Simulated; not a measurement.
# NiO2: convergence and cost, part 2 of 3

This session on NiO2 sets out to see how the k mesh of HSE06 moves the results.

unnamed code; DFT r2SCAN, scalar-relativistic, plane waves, PAW for the base; runs at other levels say so in their headings and inputs.

## Step 4: K mesh of HSE06 set to 4×4×2

input.yaml

```yaml
crystal:
  lattice:
    - [2.4377, -1.40705, 0.0]
    - [2.4377, 1.40705, 0.0]
    - [-1.60732, 0.0, 4.52531]
  atoms:
    - { symbol: Ni, position: [0.0, 0.0, 0.0] }
    - { symbol: O, position: [0.738, 0.738, 0.231] }
    - { symbol: O, position: [0.262, 0.262, 0.769] }
basis:
  ecutwfc: 420
kpoints:
  mp_grid: { grid: [4, 4, 2] }
hamiltonian:
  xc: hse06
scf:
  occupations: { method: gaussian, width: 0.02 }
output:
  forces: true
  stress: true
  eigenvalues: true
```

On the command line:

```bash
dft run input.yaml --threads 1 --pin off --max-ram 2560MiB --backend cpu --events-out ev --progress --plain --runs-dir out
```

The program printed:

```text
Warning: output.stress: scf.convergence.dr2_threshold = 1e-7 eV (the SCF's general default) is looser than the 3e-10 eV advised for a printed stress (1e-10 eV for each atom of the cell: 3). What an SCF threshold leaves in a stress goes as its square root, and in the free energy as the threshold itself, and one threshold admits the most on a small cell: of the crystals measured, under no hybrid functional and no lock of the moments, on runs that ended without the residual-converged pass, on stresses that held no estimate of that error, the worst erred by over 100 MPa in a component at 1e-7 eV an atom and by under 5 at 1e-10. Set scf.convergence.dr2_threshold to 3e-10 eV or tighter. The threshold is an SCF's pass mark: one that does not reach it within its budget of iterations ends unconverged, or closes short of it on a stop that the run arms, and scf.convergence.dr2_threshold's page says what that costs each kind of run
Warning: output.stress: scf.exx.energy_threshold = 1e-6 eV is looser than the 3e-8 eV advised for a stress under a hybrid functional (1e-8 eV for each atom of the cell: 3). Every SCF of the exchange loop can meet its threshold on dr2 while the loop round them stops early: no threshold on dr2 bounds what that leaves in the stress. Set scf.exx.energy_threshold to 3e-8 eV or tighter. The threshold is the loop's pass mark: a loop that does not reach it within its budget of cycles ends unconverged, and scf.exx.energy_threshold's page has the law
Warning: RAYON_NUM_THREADS=1 ignored (pool sized by the plan → 1); use --threads N
exact exchange: scf.exx.singularity resolves to wigner_seitz, which cuts the screened interaction at the faces of the exchange supercell's Wigner-Seitz cell, so that each pair interacts once, at the shortest of its separations (the periodic images that this leaves out come, for a point-like exchange hole, to about 0.006 eV on a filled level). The cut falls within the interaction's reach, and what an exchange supercell this small leaves in the energy, the band gaps and, where it is computed, the pressure is not bounded here. The exchange supercell (the smallest cell that an SCF of this deck is solved on times the 4×4×2 mesh of the exchange sum) has its nearest image at L = 9.60 Å, 2.00 times the interaction's range 1/ω = 4.81 Å. A denser mesh of the exchange sum (kpoints.mp_grid; where a k-mesh is refused, the cell repeated along its short axes), shrinks what is left. The k-mesh (kpoints.mp_grid) can leave an error of its own, as it does under a semilocal functional: two runs of this structure under PBE, one on that k-mesh and one on a denser one or on the cell repeated (per cell), show about how large it is in the energy; in a metal the hybrid's can be larger than they show. Converge the k-mesh under the hybrid itself. See scf.exx.q_mesh
Engine: dft, x86_64-unknown-linux-gnu
Pseudopotentials: kind: paw
Pseudopotential: Ni, paw, valence charge 18, recommended cutoff 420 eV (normal), Ni.paw
Pseudopotential: O, paw, valence charge 6, recommended cutoff 420 eV (normal), O.paw
Functional definition: HSE06
  parameter a = 0.25
  parameter omega = 0.11/bohr
  exchange = pbe_x - a*pbe_x_sr(omega) + a*exact_x_sr(omega)
  correlation = pbe_c
Crystal: 3 atoms, lattice volume = 31.043 Å³
Basis set: ecut = 420 eV, 613 PW (Γ), exchange–correlation on 40×40×72 points (8 copies of the dense FFT grid, shifted against one another)
Bands: 19, of which v1, the nominal top of the filled ones, is band 15 counted from 1 (14 counted from 0)
Symmetry: 4 space group operations
Space group: C2/m (ITA 12), of the structure as read, at distance tolerance 3.1e-5 Å
k-points: 14 of 32
Non-local potential: Ni, projectors of the file, l = 0: 3, l = 1: 2, l = 2: 3, l = 3: 1
Non-local potential: O, projectors of the file, l = 0: 2, l = 1: 2, l = 2: 1
PAW form: soft (Blöchl's): semilocal exchange-correlation on the pseudo side does not see the compensation charge
PAW frozen core: Ni, regenerated for the run's functional, and the local potential with it (the file was generated under x = pbe(κ = 0.804, μ = 0.2195149727645171), c = pbe(β = 0.06672455060314922))
PAW frozen core: O, regenerated for the run's functional, and the local potential with it (the file was generated under x = pbe(κ = 0.804, μ = 0.2195149727645171), c = pbe(β = 0.06672455060314922))
PAW one-centre angular grid: Ni, 590 points (default); XC on 96 Gauss nodes
PAW one-centre angular grid: O, 110 points (default); XC on 96 Gauss nodes
Initial density: superposition of atomic densities (neutral atoms: chi_scale 0, normalization atom), corrected by the library's trained network
Initial wavefunctions: pseudopotential atomic-orbital guess
Functional: x = pbe(κ = 0.804, μ = 0.2195149727645171), c = pbe(β = 0.06672455060314922), warm-up for x = pbe(κ = 0.804, μ = 0.2195149727645171) + 0.25 (exact − pbe) at short range (hse, ω = 0.20786987370883472 Å⁻¹), c = pbe(β = 0.06672455060314922); HSE06 as pw.x's `hse` composes it (authors' and Libxc's form: `xc: wpbeh`)
SCF iter   1: F=—  HF=-6971.533434 eV  |F-HF|=—  |Δ(HF+E_count)|=         —  Δρ=9.48e-3  dr2=1.39e-2  ethr=1.77e-3  ⟨swp⟩=7.6  Hψ=1111  notcnv=0
preconditioner: auto → none  [insulator: Δε(μ)=0.876 eV  Ē_g=12.196 eV  σ=0.020 eV  W_gap=1.00  n_scr=8 (ndim 8)  ℏωp=31.3 eV  f_vac=0.140  D(μ)=0.00/eV (n_scr^D=0)]
SCF iter   2: F=—  HF=-6971.545317 eV  |F-HF|=—  |Δ(HF+E_count)|=   1.19e-2  Δρ=2.41e-2  dr2=1.45e-1  ethr=4.63e-5  ⟨swp⟩=4.4  Hψ=753  notcnv=0  defer=2
SCF iter   3: F=—  HF=-6971.533056 eV  |F-HF|=—  |Δ(HF+E_count)|=   1.23e-2  Δρ=8.59e-3  dr2=1.63e-2  ethr=4.63e-5  ⟨swp⟩=4.2  Hψ=780  notcnv=0
iter 4 solved again at ethr=2.48e-6 eV; its pass at ethr=4.63e-5 eV (dr2=7.45e-4 eV) is discarded
SCF iter   4: F=—  HF=-6971.531604 eV  |F-HF|=—  |Δ(HF+E_count)|=   1.45e-3  Δρ=1.96e-3  dr2=6.55e-4  ethr=2.48e-6  ⟨swp⟩=2.9  Hψ=1048  notcnv=0
eigensolver tolerance schedule: the retry pair's looser diagonalisation over-reported the residual by 0.14 of it (diagonalisation noise at 0.15 of the residual, at the tolerance the schedule requests for it); recorded, not acted on — ethr = c·dr2/N_el stays at c = 1.0e-1
SCF iter   5: F=-6971.531587 eV  HF=-6971.531587 eV  |F-HF|=3.80e-7  |Δ(HF+E_count)|=   1.70e-5  Δρ=1.71e-4  dr2=1.94e-6  ethr=2.18e-6  ⟨swp⟩=2.4  Hψ=510  notcnv=0
SCF 1 stopped early in 5 iterations: F = -6971.531587 eV  dr2 = 1.94e-6
Initial density: handed on by an earlier stage of this run
Initial wavefunctions: those handed on with the density
Functional: x = pbe(κ = 0.804, μ = 0.2195149727645171) + 0.25 (exact − pbe) at short range (hse, ω = 0.20786987370883472 Å⁻¹), c = pbe(β = 0.06672455060314922); HSE06 as pw.x's `hse` composes it (authors' and Libxc's form: `xc: wpbeh`)
Exchange kernel: α = 0.2500, screened, ω = 0.2079 Å⁻¹, Wigner–Seitz truncation, v(0) = 913.3001 eV·Å³, q-mesh 4×4×2, nearest image of the exchange supercell L = 9.60 Å, pair-density grid 15×15×24, without the augmentation charges, whose exchange is taken in its separable form by FFT convolution over the k-point mesh (sized by the pseudopotential files, 18×18×32 at the most), smooth part of the exact exchange by density-matrix convolution
Frozen-core exchange: fock
SCF iter   1: F=—  HF=-6968.582272 eV  |F-HF|=—  |Δ(HF+E_count)|=         —  Δρ=3.91e-2  dr2=3.97e-1  ethr=6.47e-8  ⟨swp⟩=8.6  Hψ=1542  notcnv=0
preconditioner: auto → none  [insulator: Δε(μ)=2.334 eV  Ē_g=14.641 eV  σ=0.020 eV  W_gap=1.00  n_scr=8 (ndim 8)  ℏωp=31.3 eV  f_vac=0.142  D(μ)=0.00/eV (n_scr^D=0)]
SCF iter   2: F=—  HF=-6968.928027 eV  |F-HF|=—  |Δ(HF+E_count)|=   3.46e-1  Δρ=1.17e-1  dr2=3.32e0  ethr=6.47e-8  ⟨swp⟩=6.1  Hψ=1393  notcnv=0  defer=1  recentre
SCF iter   3: F=—  HF=-6968.533716 eV  |F-HF|=—  |Δ(HF+E_count)|=   3.94e-1  Δρ=1.16e-2  dr2=4.29e-2  ethr=6.47e-8  ⟨swp⟩=6.1  Hψ=1365  notcnv=0  defer=1
SCF iter   4: F=—  HF=-6968.600997 eV  |F-HF|=—  |Δ(HF+E_count)|=   6.73e-2  Δρ=1.66e-2  dr2=7.45e-2  ethr=6.47e-8  ⟨swp⟩=5.7  Hψ=1153  notcnv=0
SCF iter   5: F=—  HF=-6968.594468 eV  |F-HF|=—  |Δ(HF+E_count)|=   6.53e-3  Δρ=9.79e-3  dr2=2.42e-2  ethr=6.47e-8  ⟨swp⟩=5.0  Hψ=1135  notcnv=0
SCF iter   6: F=—  HF=-6968.593387 eV  |F-HF|=—  |Δ(HF+E_count)|=   1.08e-3  Δρ=9.21e-4  dr2=1.32e-3  ethr=6.47e-8  ⟨swp⟩=5.0  Hψ=1083  notcnv=0
SCF iter   7: F=—  HF=-6968.594104 eV  |F-HF|=—  |Δ(HF+E_count)|=   7.17e-4  Δρ=7.64e-4  dr2=3.21e-4  ethr=6.47e-8  ⟨swp⟩=5.0  Hψ=978  notcnv=0
SCF iter   8: F=—  HF=-6968.594357 eV  |F-HF|=—  |Δ(HF+E_count)|=   2.54e-4  Δρ=1.87e-4  dr2=9.10e-5  ethr=6.47e-8  ⟨swp⟩=3.0  Hψ=611  notcnv=0
SCF iter   9: F=-6968.594461 eV  HF=-6968.594462 eV  |F-HF|=1.11e-6  |Δ(HF+E_count)|=   1.05e-4  Δρ=6.88e-5  dr2=1.73e-6  ethr=1.33e-8  ⟨swp⟩=4.0  Hψ=814  notcnv=0
SCF 2 stopped early in 9 iterations: F = -6968.594461 eV  dr2 = 1.73e-6
  Residual-converged pass: ⟨swp⟩=3.8  Hψ=696  notcnv=0  max |occ|·‖R‖ = 5.9e-6 eV (tolerance 6.7e-6 eV)  dr2=1.73e-6  dr2_onsite=1.97e-7  max |Δocc| = 0.0e0
hybrid outer 1: dexx = +8.484e-2 eV, tail = 2.20e-4 eV
Exchange kernel: α = 0.2500, screened, ω = 0.2079 Å⁻¹, Wigner–Seitz truncation, v(0) = 913.3001 eV·Å³, q-mesh 4×4×2, nearest image of the exchange supercell L = 9.60 Å, pair-density grid 15×15×24, without the augmentation charges, whose exchange is taken in its separable form by FFT convolution over the k-point mesh (sized by the pseudopotential files, 18×18×32 at the most), smooth part of the exact exchange by density-matrix convolution
Frozen-core exchange: fock
SCF iter   1: F=—  HF=-6968.594195 eV  |F-HF|=—  |Δ(HF+E_count)|=         —  Δρ=1.08e-4  dr2=2.36e-6  ethr=3.66e-6  ⟨swp⟩=3.6  Hψ=583  notcnv=0
preconditioner: auto → none  [insulator: Δε(μ)=2.140 eV  Ē_g=14.766 eV  σ=0.020 eV  W_gap=1.00  n_scr=8 (ndim 8)  ℏωp=31.3 eV  f_vac=0.147  D(μ)=0.00/eV (n_scr^D=0)]
SCF iter   2: F=—  HF=-6968.594201 eV  |F-HF|=—  |Δ(HF+E_count)|=   6.26e-6  Δρ=1.94e-4  dr2=1.03e-5  ethr=7.54e-9  ⟨swp⟩=4.1  Hψ=871  notcnv=0
SCF iter   3: F=—  HF=-6968.594200 eV  |F-HF|=—  |Δ(HF+E_count)|=   8.49e-7  Δρ=5.51e-5  dr2=3.32e-7  ethr=7.54e-9  ⟨swp⟩=3.0  Hψ=564  notcnv=0
SCF iter   4: F=—  HF=-6968.594200 eV  |F-HF|=—  |Δ(HF+E_count)|=   5.35e-8  Δρ=1.27e-5  dr2=2.43e-8  ethr=1.09e-9  ⟨swp⟩=3.1  Hψ=542  notcnv=0
SCF iter   5: F=—  HF=-6968.594200 eV  |F-HF|=—  |Δ(HF+E_count)|=   1.66e-9  Δρ=5.54e-6  dr2=5.46e-9  ethr=7.86e-11  ⟨swp⟩=3.8  Hψ=682  notcnv=0  defer=2
SCF iter   6: F=-6968.594200 eV  HF=-6968.594200 eV  |F-HF|=4.07e-10  |Δ(HF+E_count)|=  8.46e-11  Δρ=2.02e-6  dr2=6.34e-10  ethr=1.71e-11  ⟨swp⟩=2.5  Hψ=502  notcnv=0  defer=3
SCF 3 converged in 6 iterations: F = -6968.594200 eV  dr2 = 6.34e-10
  Residual-converged pass: ⟨swp⟩=3.9  Hψ=696  notcnv=0  max |occ|·‖R‖ = 6.9e-7 eV (tolerance 6.9e-7 eV)  dr2=5.96e-10  dr2_onsite=1.32e-10  max |Δocc| = 0.0e0
hybrid outer 2: dexx = +1.862e-6 eV, tail = 2.15e-7 eV, Δε = 7.21e-3 eV (about 2.85e-4 eV left of the loop's levels), ΔF = 4.49e-2 eV/Å (tail 8.15e-3)
Exchange kernel: α = 0.2500, screened, ω = 0.2079 Å⁻¹, Wigner–Seitz truncation, v(0) = 913.3001 eV·Å³, q-mesh 4×4×2, nearest image of the exchange supercell L = 9.60 Å, pair-density grid 15×15×24, without the augmentation charges, whose exchange is taken in its separable form by FFT convolution over the k-point mesh (sized by the pseudopotential files, 18×18×32 at the most), smooth part of the exact exchange by density-matrix convolution
Frozen-core exchange: fock
SCF iter   1: F=—  HF=-6968.594200 eV  |F-HF|=—  |Δ(HF+E_count)|=         —  Δρ=1.61e-5  dr2=7.76e-8  ethr=3.59e-9  ⟨swp⟩=3.5  Hψ=557  notcnv=0
preconditioner: auto → none  [insulator: Δε(μ)=2.140 eV  Ē_g=14.765 eV  σ=0.020 eV  W_gap=1.00  n_scr=8 (ndim 8)  ℏωp=31.3 eV  f_vac=0.147  D(μ)=0.00/eV (n_scr^D=0)]
SCF iter   2: F=—  HF=-6968.594200 eV  |F-HF|=—  |Δ(HF+E_count)|=   3.53e-8  Δρ=3.50e-5  dr2=3.13e-7  ethr=2.34e-10  ⟨swp⟩=4.0  Hψ=654  notcnv=0
SCF iter   3: F=—  HF=-6968.594200 eV  |F-HF|=—  |Δ(HF+E_count)|=   3.44e-8  Δρ=4.99e-6  dr2=5.18e-9  ethr=2.34e-10  ⟨swp⟩=3.0  Hψ=559  notcnv=0
SCF iter   4: F=-6968.594200 eV  HF=-6968.594200 eV  |F-HF|=5.91e-11  |Δ(HF+E_count)|=  6.62e-10  Δρ=6.53e-7  dr2=7.63e-11  ethr=1.58e-11  ⟨swp⟩=2.9  Hψ=508  notcnv=0  defer=1
SCF 4 converged in 4 iterations: F = -6968.594200 eV  dr2 = 7.63e-11
  Residual-converged pass: ⟨swp⟩=3.6  Hψ=699  notcnv=0  max |occ|·‖R‖ = 6.1e-7 eV (tolerance 6.1e-7 eV)  dr2=6.65e-11  dr2_onsite=2.14e-11  max |Δocc| = 0.0e0
hybrid outer 3: dexx = +7.959e-9 eV, tail = 2.70e-10 eV, Δε = 3.79e-4 eV (about 2.75e-5 eV left of the loop's levels), ΔF = 1.33e-4 eV/Å (tail 1.44e-4)
hybrid SCF converged: 3 outer / 19 inner (+5 warm-up), last move |dexx| = 7.96e-9 eV, tail = 2.70e-10 eV
Stability not checked: this state was not tested for a lower state beside it, because the functional holds exact exchange (a hybrid, or Hartree-Fock), whose exchange loop this test does not read (fock_operator; see scf.lower_state_search)
Free energy (F): -6968.594200 eV
Frozen-core exchange: fock
Harris-Foulkes:  -6968.594200 eV  (|F-HF|=5.91e-11)
Internal energy: -6968.594200 eV  (E = F + TS)
E sigma→0 (E₀):  -6968.594200 eV
Fermi energy:    7.125066 eV
--- Per-component energies (eV) ---
  E_band       = -587.016181
  E_kinetic    = 619.758984
  E_local      = -5690.380808  (includes V_loc(G=0)·N_el)
  E_nonlocal   = 719.011114
  E_hartree    = 2360.028663
  E_xc         = -184.779678
  E_vxc        = -234.456094  (∫ρ·V_xc dr)
  E_exx        = -132.307375  (= α·E_x^exact, valence–valence)
  E_paw        = -1844.092443  (= ΣΔE_a)
  E_vpaw       = -456.397171  (= ΣTr[D̂ρ^β])
  E_aug_tail   = 0.004930  (compensation charges beyond the density's cutoff)
  E_ewald      = -2815.567998
  E_core_change = -0.269589  (= ΣΔE_core)
  E_smearing   = -0.000000  (= −TS)
  E_closure    = -0.000000  (closes the sum)
  Σ components = -6968.594200   (vs F -6968.594200, Δ=9.09e-13)
--- Forces (eV/Å), atoms counted from 1 ---
  atom   1  Ni     0.00000000     0.00000000     0.00000000
  atom   2  O      0.27488808     0.00000000    -2.63072174
  atom   3  O     -0.27488808    -0.00000000     2.63072174
  max |Σ_I F_I| component: 0.00e0 eV/Å
--- Stress (GPa, compression-positive) ---
      -21.076992      -0.000000       2.952633
       -0.000000     -19.565743       0.000000
        2.952641       0.000000     -24.709550
  P = ⅓ Tr σ = -21.7841 GPa (-217.841 kbar)
--- Band table (eV; the first three rows and the last of 14) ---
  k-point 0: bands = ["-104.0104", "-62.7361", "-62.7184", "-62.5846", "-14.4313", "-12.3273", "-0.4271", "0.8989", "0.9176", "2.5970", "2.7319", "4.2052", "5.6070", "5.6934", "6.0554", "9.3149", "9.4870", "15.3643", "18.9108"]
  k-point 1: bands = ["-104.0104", "-62.7361", "-62.7187", "-62.5844", "-14.1863", "-12.6947", "0.3534", "0.9197", "0.9308", "2.6192", "2.7532", "4.2191", "4.8417", "5.4904", "5.6020", "9.3633", "9.5574", "17.2852", "18.2093"]
  k-point 2: bands = ["-104.0082", "-62.7560", "-62.7260", "-62.5807", "-13.6991", "-12.3299", "0.2429", "0.7620", "1.5414", "1.8253", "2.1134", "3.6486", "4.6141", "5.3371", "5.5855", "8.6411", "9.2164", "17.9548", "21.5054"]
  k-point 13: bands = ["-104.0061", "-62.7629", "-62.7465", "-62.5764", "-12.6771", "-12.4981", "-0.5305", "1.3702", "1.4117", "1.8085", "2.8272", "3.2758", "4.0319", "4.1697", "4.3254", "8.7860", "9.3789", "20.4618", "21.0900"]
```

Wall time 6.6 s (1 thread of Intel Xeon 6975P-C (Granite Rapids), shared host); peak memory 0.54 GiB.

This run gives -2322.8647 eV/atom at zero smearing, pressure -21.78 GPa, largest force 2.645 eV/Å and a gap of 2.14 eV on the mesh.

[end of part 2 of 3]
